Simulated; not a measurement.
**The Lu-H system: small convex hull, by script**

A script is to give a small convex hull; the system is the Lu-H system.

Program: an electronic-structure code, driven from Python. Level of theory: DFT LDA, plane waves, PAW. These are calculated values, not measurements.

**Measured values to compare with.**

“Stabilization of High‐Pressure Phase of Face‐Centered Cubic Lutetium Trihydride at Ambient Conditions”, 2024, pmc:11304239 reports, for a powder of LuH2: lattice constant a 5.036 ± 0.001 Å.

How close the calculation comes is told below.

## Step 1: The system

LuH3 I4/mmm: Symmetry: I4/mmm, No. 139, tetragonal system. Conventional cell: a = 3.348 Å, b = 3.348 Å, c = 5.564 Å, α = 90.00°, β = 90.00°, γ = 90.00°. Lu (site symmetry 4/mmm) is surrounded by 12 H at 2.18 to 2.37 Å. Around H (site symmetry -4m2) lie 4 Lu at 2.18 Å and 4 H at 2.18 Å. H (site symmetry 4/mmm) is surrounded by 8 H at 2.18 Å and 4 Lu at 2.37 Å.

LuH2 Fm-3m: Symmetry: Fm-3m, No. 225, cubic system. Conventional cell: a = 5.033 Å, b = 5.033 Å, c = 5.033 Å, α = 90.00°, β = 90.00°, γ = 90.00°. Around Lu (site symmetry m-3m) lie 8 H at 2.18 Å. H (site symmetry -43m) is surrounded by 4 Lu at 2.18 Å.

Lu P6_3/mmc: Symmetry: P6_3/mmc, No. 194, hexagonal system. The conventional cell has a = 3.503 Å, b = 3.503 Å, c = 5.551 Å, α = 90.00°, β = 90.00°, γ = 120.00°. Lu (site symmetry -6m2) is surrounded by 12 Lu at 3.43 to 3.50 Å.

H in a box: It takes space group Pmmm (No. 47, orthorhombic). The conventional cell has a = 9.000 Å, b = 9.500 Å, c = 10.000 Å, α = 90.00°, β = 90.00°, γ = 90.00°. H (site symmetry mm2) has 1 H at 0.75 Å as nearest neighbours.

The script reads luh3_luh3_i4_mmm.cif:

```cif
data_LuH3
_cell_length_a 3.653182
_cell_length_b 3.653182
_cell_length_c 3.653182
_cell_angle_alpha 125.45116
_cell_angle_beta 125.45116
_cell_angle_gamma 80.79208
_symmetry_space_group_name_H-M 'P 1'
_symmetry_Int_Tables_number 1
loop_
_symmetry_equiv_pos_as_xyz
'x, y, z'
loop_
_atom_site_label
_atom_site_type_symbol
_atom_site_fract_x
_atom_site_fract_y
_atom_site_fract_z
Lu1 Lu    0.000000    0.000000    0.000000
H2 H    0.750000    0.250000    0.500000
H3 H    0.250000    0.750000    0.500000
H4 H    0.500000    0.500000    0.000000
```

The script reads luh3_luh2_fm_3m.vasp:

```text
LuH2
1.0
   0.00000000    2.51650000    2.51650000
   2.51650000    0.00000000    2.51650000
   2.51650000    2.51650000    0.00000000
Lu H
1 2
Direct
   0.00000000    0.00000000    0.00000000
   0.25000000    0.25000000    0.25000000
   0.75000000    0.75000000    0.75000000
```

The script reads luh3_lu.extxyz:

```xyz
2
Lattice="3.5031 0.0 0.0 -1.75155 3.03377359 0.0 0.0 0.0 5.5509" Properties=species:S:1:pos:R:3 pbc="T T T"
Lu   -0.00000000    2.02251573    1.38772500
Lu    1.75155000    1.01125786    4.16317500
```

Input file luh3_h2.vasp:

```text
H
1.0
   9.00000000    0.00000000    0.00000000
   0.00000000    9.50000000    0.00000000
   0.00000000    0.00000000   10.00000000
H
2
Direct
   0.50000000    0.50000000    0.46250000
   0.50000000    0.50000000    0.53750000
```

## Step 2: Script

File luh3_hull.py:

```python
"""Stability of Lu-H compounds against each other, after relaxing cells and atoms."""

from collections import Counter
import warnings

import dft as az
from ase.io import read
import matplotlib.pyplot as plt
import numpy as np

GASES = {"H2"}


def ground_state(name, crystal):
    calc = (
        crystal.calculation()
        .functional(az.Functional.LDA)
        .basis(500)  # a bare number is in eV
        .kpoints(spacing=0.27)
        .occupations("fermi_dirac", width=0.05)  # fractional filling near the Fermi level
    )
    if name in GASES:
        return calc.kpoints(1, 1, 1).relax(force_tolerance=0.02).run(threads=1, backend="cpu")
    calc = calc.relax(force_tolerance=0.02, cell=True)
    return calc.run(threads=1, backend="cpu")


def counts(outcome):
    return Counter(site.symbol for site in outcome.lattice.sites)

def formation_energy(outcome, mu):
    n = counts(outcome)
    return (outcome.report["energy_sigma0_ev"] - sum(k * mu[element] for element, k in n.items())) / sum(n.values())

warnings.simplefilter("ignore", az.DeckWarning)

phases = {}
atoms = read("luh3_luh3_i4_mmm.cif")
luh3_i4_mmm = az.Crystal.from_ase(atoms)
phases["LuH3 I4/mmm"] = luh3_i4_mmm
atoms = read("luh3_luh2_fm_3m.vasp", format="vasp")
luh2_fm_3m = az.Crystal.from_ase(atoms)
phases["LuH2 Fm-3m"] = luh2_fm_3m
lu = az.Crystal.from_extxyz("luh3_lu.extxyz")
phases["Lu"] = lu
atoms = read("luh3_h2.vasp", format="vasp")
h2 = az.Crystal.from_ase(atoms)
phases["H2"] = h2

done = {}
for name, crystal in phases.items():
    done[name] = ground_state(name, crystal)
    print(f"{name}: {done[name].report['energy_sigma0_ev']:.4f} eV, {len(done[name].lattice.sites)} atoms")

# chemical potentials of the elements at zero temperature
references = {"Lu": "Lu", "H": "H2"}
mu = {element: done[name].report["energy_sigma0_ev"] / len(done[name].lattice.sites) for element, name in references.items()}
points = sorted((counts(o)["H"] / len(o.lattice.sites), formation_energy(o, mu), name) for name, o in done.items())

# lower hull by a monotone chain
hull = []
for x, e, _ in points:
    while len(hull) > 1 and (hull[-1][0] - hull[-2][0]) * (e - hull[-2][1]) - (hull[-1][1] - hull[-2][1]) * (x - hull[-2][0]) <= 0:
        hull.pop()
    hull.append((x, e))
rows = [(name, x, e, e - np.interp(x, *zip(*hull))) for x, e, name in points]
print("     phase        x(H)  E_form (eV/atom)  above hull (eV/atom)")
for row in rows:
    print(f"{str(row[0]):>10}  {row[1]:10.3f}  {row[2]:16.4f}  {row[3]:20.4f}")
print("on the hull of these phases:", ", ".join(row[0] for row in rows if row[3] < 1e-6))
stable = [row for row in rows if row[3] < 1e-6]
plt.figure(figsize=(4.5, 3.2))
plt.plot([row[1] for row in stable], [row[2] for row in stable], "k-o")
plt.plot([row[1] for row in rows], [row[2] for row in rows], "r.")
plt.xlabel("fraction of H")
plt.ylabel("formation energy (eV/atom)")
plt.tight_layout()
plt.savefig("hull.png", dpi=100)
```

## Step 3: Running it

Started as:

```sh
$ python luh3_hull.py
```

Log:

```text
LuH3 I4/mmm: -14542.2556 eV, 4 atoms
LuH2 Fm-3m: -14526.5104 eV, 3 atoms
Lu: -28985.9721 eV, 2 atoms
H2: -30.9599 eV, 2 atoms
     phase        x(H)  E_form (eV/atom)  above hull (eV/atom)
        Lu       0.000            0.0000                0.0000
LuH2 Fm-3m       0.667           -0.8548                0.0000
LuH3 I4/mmm       0.750           -0.7074                0.0000
        H2       1.000            0.0000                0.0000
on the hull of these phases: Lu, LuH2 Fm-3m, LuH3 I4/mmm, H2
```

Wall time 69 s (1 thread of Arm Neoverse V2, shared host); peak memory 0.67 GiB.

Lines on the test bed's own set-up are left out of the output.

## Step 4: Run by run

One row for each of the 4 runs:

```csv
run,system,space group at the end,k spacing,k mesh,energy (eV/atom),from the elements (meV/atom),SCF cycles in all,CPU time (s)
1,LuH3 (4 atoms),I4/mmm,0.27,not set,-3635.5639,-707.4,74,43
2,LuH2 (3 atoms),Fm-3m,0.27,not set,-4842.1701,-854.8,44,8.2
3,Lu (2 atoms),P6_3/mmc,0.27,not set,-14492.9861,0.0,30,14
4,H (2 atoms),Pmmm,not set,"[1, 1, 1]",-15.4800,0.0,12,1.9
```

Energies are extrapolated to zero smearing width, as in the script. Totals carry meaning only in balanced differences at one level of theory.

## Step 5: The relaxation of run 1, step by step

The steps of the relaxation:

| step | E - E(step 1) (eV/cell) | largest force component (eV/Å) | pressure (GPa) | volume (Å³) |
| --- | --- | --- | --- | --- |
| 1 | 0.0000 | 0.0000 | -6.08 | 31.19 |
| 2 | 0.0581 | 0.0000 | 12.61 | 26.89 |
| 3 | -0.0351 | 0.0000 | -0.81 | 29.63 |
| 4 | -0.0364 | 0.0000 | 0.14 | 29.37 |
| 5 | -0.0379 | 0.0000 | 0.57 | 29.22 |
| 6 | -0.0403 | 0.0000 | 0.87 | 29.11 |
| 7 | -0.0427 | 0.0000 | 0.50 | 29.16 |
| 8 | -0.0437 | 0.0000 | -0.01 | 29.26 |
| 9 | -0.0450 | 0.0000 | 0.40 | 29.10 |
| 10 | -0.0451 | 0.0000 | -0.04 | 29.22 |
| 11 | -0.0451 | 0.0000 | 0.00 | 29.20 |
| 12 | -0.0450 | 0.0000 | 0.00 | 29.20 |

Step 1 is the start. Step 12 repeats the geometry before it on a plane-wave basis chosen anew for that cell, so its energy need not be comparable with the rows above. Step 2 was tried and not accepted.

Lengths and angles in the start's conventional setting:

|  | before | after | change |
| --- | --- | --- | --- |
| a (Å) | 3.348 | 3.414 | +2.0 % |
| b (Å) | 3.348 | 3.414 | +2.0 % |
| c (Å) | 5.564 | 5.010 | -10.0 % |
| volume (Å³/atom) | 7.80 | 7.30 | -6.4 % |
| shortest distance (Å) | 2.177 | 2.117 | -2.7 % |
| space group (0.01 Å) | I4/mmm | I4/mmm | same |

The run keeps the 16 symmetry operations of the start, so it could not have lowered the symmetry.

## Step 6: How the relaxation of run 2 went

The steps of the relaxation:

```csv
step,energy from step 1 (eV/cell),largest force component (eV/Å),pressure (GPa),volume (Å³)
1,0.0000,0.0000,-6.76,31.87
2,0.0060,0.0000,9.13,27.44
3,-0.0508,0.0000,-0.80,29.82
4,-0.0515,0.0000,0.09,29.56
5,-0.0515,0.0000,0.00,29.59
6,-0.0512,0.0000,-0.01,29.59
```

Step 1 is the start. Step 6 repeats the geometry before it on a plane-wave basis chosen anew for that cell, so its energy need not be comparable with the rows above. Step 2 was tried and not accepted.

Lengths and angles in the start's conventional setting:

|  | before | after | change |
| --- | --- | --- | --- |
| a (Å) | 5.033 | 4.910 | -2.4 % |
| b (Å) | 5.033 | 4.910 | -2.4 % |
| c (Å) | 5.033 | 4.910 | -2.4 % |
| volume (Å³/atom) | 10.62 | 9.86 | -7.2 % |
| shortest distance (Å) | 2.179 | 2.126 | -2.4 % |
| space group (0.01 Å) | Fm-3m | Fm-3m | same |

The run keeps the 48 symmetry operations of the start, so it could not have lowered the symmetry.

## Step 7: Outcome

```
                                quantity                            value
             on the hull of these phases  Lu, LuH2 Fm-3m, LuH3 I4/mmm, H2
                           runs compared                                4
energy of LuH3 (run 1) from the elements                    -707 meV/atom
energy of LuH2 (run 2) from the elements                    -855 meV/atom
```

**Reading.** Among these few phases the hull runs through Lu, LuH2 Fm-3m, LuH3 I4/mmm, H2; other phases, not tried, may lie lower. LuH2 lies 855 meV/atom below its elements, the most of the cells tried. In run 1, the volume shrank by 6.4 % over 9 moves, and the space group stayed I4/mmm. A measured lattice constant a of LuH2 is 5.036 Å (powder; “Stabilization of High‐Pressure Phase of Face‐Centered Cubic Lutetium Trihydride at Ambient Conditions”, 2024, pmc:11304239); the calculated 4.910 Å misses it by -2.5 %. 2 values of this kind are on record (5.033 to 5.036 Å); this one was drawn at random, those with a stated uncertainty first. That is the cell relaxed with LDA, without thermal expansion or zero-point motion. In run 2, the volume shrank by 7.2 % over 3 moves, and the space group stayed Fm-3m. For the metals among these cells the mesh is coarse, so their volumes and pressures are rough. Differences under about 40 meV an atom lie within the error of mesh and functional, so such verdicts may flip; only the cells listed enter the hull.
